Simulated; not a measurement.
# BrCl: shifting one sublattice

This session takes BrCl and sets out to map the energy as every Cl atom is pushed off its site.

Method: DFT PBE+D3(BJ), scalar-relativistic, plane waves, PAW.

## Step 1: The system as given

It takes space group Cmc2_1 (No. 36, orthorhombic). Conventional cell: a = 8.051 Å, b = 5.030 Å, c = 7.821 Å, α = 90.00°, β = 90.00°, γ = 90.00°. Br (site symmetry m) is surrounded by 2 Cl at 2.38 to 2.45 Å. Cl (site symmetry m) has 2 Br at 2.38 to 2.45 Å as nearest neighbours.

As a file:

```
Br Cl
1.0
     4.02554   -2.51507    0.00000
     4.02554    2.51507    0.00000
     0.00000    0.00000    7.82112
Br Cl
2 2
Direct
  0.99386 0.00614 0.37348
  0.00614 0.99386 0.87348
  0.28251 0.71749 0.62652
  0.71749 0.28251 0.12652
```

It goes back to an entry of the Materials Project, which need not be the stable form.

The cell is taken as given, not relaxed at this level.

## Step 2: The reference cell

Reference values: F = -7726.1151 eV; pressure -0.71 GPa; largest force 0.039 eV/Å; gap on the mesh 1.80 eV. It was computed beforehand with the settings of the runs below.

## Step 3: Next: shifting one sublattice

Every Cl atom is moved by x along the Cartesian unit vector (0.577, 0.577, 0.577); the cell and all other atoms stay fixed. Forces below are components along that vector, summed over the moved atoms.

## Step 4: x = -0.200 Å

File input.yaml:

```yaml
crystal:
  lattice:
    - [4.025536, -2.515069, 0.0]
    - [4.025536, 2.515069, 0.0]
    - [0.0, 0.0, 7.821123]
  atoms:
    - { symbol: Br, position: [0.993857, 0.006143, 0.373476] }
    - { symbol: Br, position: [0.006143, 0.993857, 0.873476] }
    - { symbol: Cl, position: [0.2911194472, 0.6801961605, 0.6117601286] }
    - { symbol: Cl, position: [0.7261074472, 0.2452081605, 0.1117601286] }
basis:
  ecutwfc: 420
kpoints:
  mp_grid: { grid: [6, 6, 4] }
hamiltonian:
  xc: pbe
  dispersion: d3bj
scf:
  occupations: { method: gaussian, width: 0.05 }
output:
  forces: true
  stress: true
  eigenvalues: true
```

What it wrote, shortened:

```text
Warning: RAYON_NUM_THREADS=1 ignored (pool sized by the plan → 1); use --threads N
[...]
Pseudopotentials: kind: paw
Pseudopotential: Br, paw, valence charge 7, recommended cutoff 420 eV (normal), Br.paw
Pseudopotential: Cl, paw, valence charge 7, recommended cutoff 420 eV (normal), Cl.paw
Functional definition: PBE
[...]
Crystal: 4 atoms, lattice volume = 158.370 Å³
Basis set: ecut = 420 eV, 3107 PW (Γ), exchange–correlation on 64×64×108 points (8 copies of the dense FFT grid, shifted against one another)
Bands: 18, of which v1, the nominal top of the filled ones, is band 14 counted from 1 (13 counted from 0)
Symmetry: 1 space group operations
Space group: P1 (ITA 1), of the structure as read, at distance tolerance 5.4e-5 Å
k-points: 76 of 144 (time reversal used)
[...]
SCF iter   1: F=—  HF=-7726.004974 eV  |F-HF|=—  |Δ(HF+E_count)|=         —  Δρ=2.02e-3  dr2=9.79e-3  ethr=1.77e-3  ⟨swp⟩=6.4  Hψ=7956  notcnv=0
[...]
SCF iter   7: F=-7726.005196 eV  HF=-7726.005196 eV  |F-HF|=7.81e-9  |Δ(HF+E_count)|=   1.85e-7  Δρ=2.33e-6  dr2=1.27e-8  ethr=3.57e-10  ⟨swp⟩=6.9  Hψ=6873  notcnv=0
[...]
SCF converged after 7 iterations
Free energy (F): -7726.005196 eV
[...]
E sigma→0 (E₀):  -7726.005196 eV
Fermi energy:    0.338581 eV
[...]
--- Forces (eV/Å), atoms counted from 1 ---
  atom   1  Br    -0.16708343    -0.71931434     0.07266652
  atom   2  Br    -0.15041982    -0.59538956    -0.37942313
  atom   3  Cl     0.19962152     0.61309512     0.06913737
  atom   4  Cl     0.11787884     0.70160934     0.23762037
[...]
--- Stress (GPa, compression-positive) ---
       -0.742328      -0.153983      -0.029958
       -0.153983      -0.587632       0.242038
       -0.029958       0.242038      -0.357578
  P = ⅓ Tr σ = -0.5625 GPa (-5.625 kbar)
--- Band table (eV; the first three rows and the last of 76) ---
  k-point 0: bands = ["-16.6101", "-15.1988", "-14.5876", "-12.7955", "-6.1451", "-4.7317", "-3.2741", "-2.8335", "-2.5790", "-2.3036", "-1.8789", "-1.4888", "-1.4330", "-0.6530", "1.2485", "2.2685", "4.9592", "6.4894"]
[...]
```

Run time: 14 s. Hardware: 1 thread of an Arm CPU, shared host; peak memory 0.44 GiB.

## Step 5: Point x = 0.150 Å

input.yaml: that of step 4 with these lines changed.

```diff
@@ -8,4 +8,4 @@
     - { symbol: Br, position: [0.006143, 0.993857, 0.873476] }
-    - { symbol: Cl, position: [0.2911194472, 0.6801961605, 0.6117601286] }
-    - { symbol: Cl, position: [0.7261074472, 0.2452081605, 0.1117601286] }
+    - { symbol: Cl, position: [0.2760459146, 0.7454673796, 0.6375969035] }
+    - { symbol: Cl, position: [0.7110339146, 0.3104793796, 0.1375969035] }
 basis:
```

What it wrote, shortened:

```text
Warning: RAYON_NUM_THREADS=1 ignored (pool sized by the plan → 1); use --threads N
[...]
[... 4 set-up lines as earlier in the session ...]
[...]
Crystal: 4 atoms, lattice volume = 158.370 Å³
Basis set: ecut = 420 eV, 3107 PW (Γ), exchange–correlation on 64×64×108 points (8 copies of the dense FFT grid, shifted against one another)
Bands: 18, of which v1, the nominal top of the filled ones, is band 14 counted from 1 (13 counted from 0)
[... 2 set-up lines as earlier in the session ...]
k-points: 76 of 144 (time reversal used)
[...]
SCF iter   1: F=—  HF=-7726.042790 eV  |F-HF|=—  |Δ(HF+E_count)|=         —  Δρ=1.82e-3  dr2=7.10e-3  ethr=1.77e-3  ⟨swp⟩=6.6  Hψ=8239  notcnv=0
[...]
SCF iter   7: F=-7726.043069 eV  HF=-7726.043069 eV  |F-HF|=1.31e-8  |Δ(HF+E_count)|=   1.44e-7  Δρ=2.50e-6  dr2=1.26e-8  ethr=3.57e-10  ⟨swp⟩=6.8  Hψ=6803  notcnv=0
[...]
SCF converged after 7 iterations
Free energy (F): -7726.043069 eV
[...]
E sigma→0 (E₀):  -7726.043069 eV
Fermi energy:    0.408410 eV
[...]
--- Forces (eV/Å), atoms counted from 1 ---
  atom   1  Br     0.12386012     0.48154206    -0.01781674
  atom   2  Br     0.10349617     0.54355793     0.40432772
  atom   3  Cl    -0.08882544    -0.63400449    -0.34485621
  atom   4  Cl    -0.13852868    -0.39109331    -0.04165513
[...]
--- Stress (GPa, compression-positive) ---
       -0.730741      -0.090005      -0.029320
       -0.090005      -0.322437       0.399761
       -0.029320       0.399761       0.035391
  P = ⅓ Tr σ = -0.3393 GPa (-3.393 kbar)
--- Band table (eV; the first three rows and the last of 76) ---
  k-point 0: bands = ["-16.6238", "-15.4428", "-14.4250", "-12.7696", "-6.1580", "-4.7560", "-3.2571", "-2.8862", "-2.6348", "-2.4164", "-1.8449", "-1.4397", "-1.4037", "-0.6318", "1.3600", "2.3490", "4.9581", "6.4637"]
[...]
```

It took 15 s on 1 thread of an Arm CPU, shared host; peak memory 0.43 GiB.

## Step 6: Point x = -0.100 Å

input.yaml: that of step 5 with these lines changed.

```diff
@@ -8,4 +8,4 @@
     - { symbol: Br, position: [0.006143, 0.993857, 0.873476] }
-    - { symbol: Cl, position: [0.2760459146, 0.7454673796, 0.6375969035] }
-    - { symbol: Cl, position: [0.7110339146, 0.3104793796, 0.1375969035] }
+    - { symbol: Cl, position: [0.2868127236, 0.6988450803, 0.6191420643] }
+    - { symbol: Cl, position: [0.7218007236, 0.2638570803, 0.1191420643] }
 basis:
```

What it wrote, shortened:

```text
Warning: RAYON_NUM_THREADS=1 ignored (pool sized by the plan → 1); use --threads N
[...]
[... 4 set-up lines as earlier in the session ...]
[...]
Crystal: 4 atoms, lattice volume = 158.370 Å³
Basis set: ecut = 420 eV, 3107 PW (Γ), exchange–correlation on 64×64×108 points (8 copies of the dense FFT grid, shifted against one another)
Bands: 18, of which v1, the nominal top of the filled ones, is band 14 counted from 1 (13 counted from 0)
[... 2 set-up lines as earlier in the session ...]
k-points: 76 of 144 (time reversal used)
[...]
SCF iter   1: F=—  HF=-7726.088414 eV  |F-HF|=—  |Δ(HF+E_count)|=         —  Δρ=1.82e-3  dr2=7.21e-3  ethr=1.77e-3  ⟨swp⟩=6.4  Hψ=7946  notcnv=0
[...]
SCF iter   7: F=-7726.088753 eV  HF=-7726.088753 eV  |F-HF|=7.28e-9  |Δ(HF+E_count)|=   1.39e-7  Δρ=1.62e-6  dr2=5.48e-9  ethr=3.57e-10  ⟨swp⟩=6.4  Hψ=6250  notcnv=0
[...]
SCF converged after 7 iterations
Free energy (F): -7726.088753 eV
[...]
E sigma→0 (E₀):  -7726.088753 eV
Fermi energy:    0.359575 eV
[...]
--- Forces (eV/Å), atoms counted from 1 ---
  atom   1  Br    -0.08703153    -0.37910776     0.04105766
  atom   2  Br    -0.08653571    -0.28115858    -0.16190405
  atom   3  Cl     0.09681136     0.35948609     0.05772872
  atom   4  Cl     0.07675388     0.30079608     0.06311844
[...]
--- Stress (GPa, compression-positive) ---
       -0.720085      -0.038663      -0.005877
       -0.038663      -0.713314       0.012562
       -0.005877       0.012562      -0.742535
  P = ⅓ Tr σ = -0.7253 GPa (-7.253 kbar)
--- Band table (eV; the first three rows and the last of 76) ---
  k-point 0: bands = ["-16.4655", "-15.2302", "-14.6592", "-12.8020", "-6.1216", "-4.7123", "-3.1670", "-2.7318", "-2.6046", "-2.3792", "-2.0168", "-1.5143", "-1.4433", "-0.6499", "1.2790", "2.2511", "4.9605", "6.4626"]
[...]
```

Wall time 14 s (1 thread of an Arm CPU, shared host); peak memory 0.44 GiB.

## Step 7: At x = 0.050 Å

input.yaml: that of step 6 with these lines changed.

```diff
@@ -8,4 +8,4 @@
     - { symbol: Br, position: [0.006143, 0.993857, 0.873476] }
-    - { symbol: Cl, position: [0.2868127236, 0.6988450803, 0.6191420643] }
-    - { symbol: Cl, position: [0.7218007236, 0.2638570803, 0.1191420643] }
+    - { symbol: Cl, position: [0.2803526382, 0.7268184599, 0.6302149678] }
+    - { symbol: Cl, position: [0.7153406382, 0.2918304599, 0.1302149678] }
 basis:
```

What it wrote, shortened:

```text
[...]
SCF converged after 7 iterations
Free energy (F): -7726.106284 eV
[...]
E sigma→0 (E₀):  -7726.106284 eV
Fermi energy:    0.390711 eV
[...]
--- Forces (eV/Å), atoms counted from 1 ---
  atom   1  Br     0.04328796     0.14357500     0.01455628
  atom   2  Br     0.04202917     0.19192677     0.12773932
  atom   3  Cl    -0.04006524    -0.17007982    -0.09944126
  atom   4  Cl    -0.04525025    -0.16542228    -0.04285894
[...]
--- Stress (GPa, compression-positive) ---
       -0.714837      -0.009821      -0.003503
       -0.009821      -0.601358       0.074823
       -0.003503       0.074823      -0.578388
  P = ⅓ Tr σ = -0.6315 GPa (-6.315 kbar)
--- Band table (eV; the first three rows and the last of 76) ---
  k-point 0: bands = ["-16.4622", "-15.3689", "-14.5647", "-12.7908", "-6.1273", "-4.7237", "-3.1529", "-2.7410", "-2.6480", "-2.4363", "-1.9974", "-1.4946", "-1.4255", "-0.6408", "1.3277", "2.2856", "4.9600", "6.4512"]
[...]
```

It took 15 s on 1 thread of an Arm CPU, shared host; peak memory 0.44 GiB.

## Step 8: All points together

Collected from the runs (energy zero: the undisturbed cell):

| x (Å) | ΔE (meV/cell) | force on the moved atoms (eV/Å) | pressure (GPa) | gap on the mesh (eV) |
| --- | --- | --- | --- | --- |
| -0.200 | 109.9 | 1.119 | -0.6 | 1.73 |
| -0.100 | 26.3 | 0.551 | -0.7 | 1.77 |
| 0.000 | 0.0 | -0.028 | -0.7 | 1.80 |
| 0.050 | 8.8 | -0.325 | -0.6 | 1.81 |
| 0.150 | 72.0 | -0.946 | -0.3 | 1.82 |

## Step 9: Results

```
                                                        quantity                                      value
force constant along x, from the points at -0.100, 0 and 0.050 Å  5.90 eV/Å² for the 2 moved atoms together
```

**Reading.** Near the site the force constant is 5.90 eV/Å² for the 2 atoms together, 2.95 on average. No sampled point lies below the undisturbed cell. The gap on the mesh stays between 1.73 and 1.82 eV.
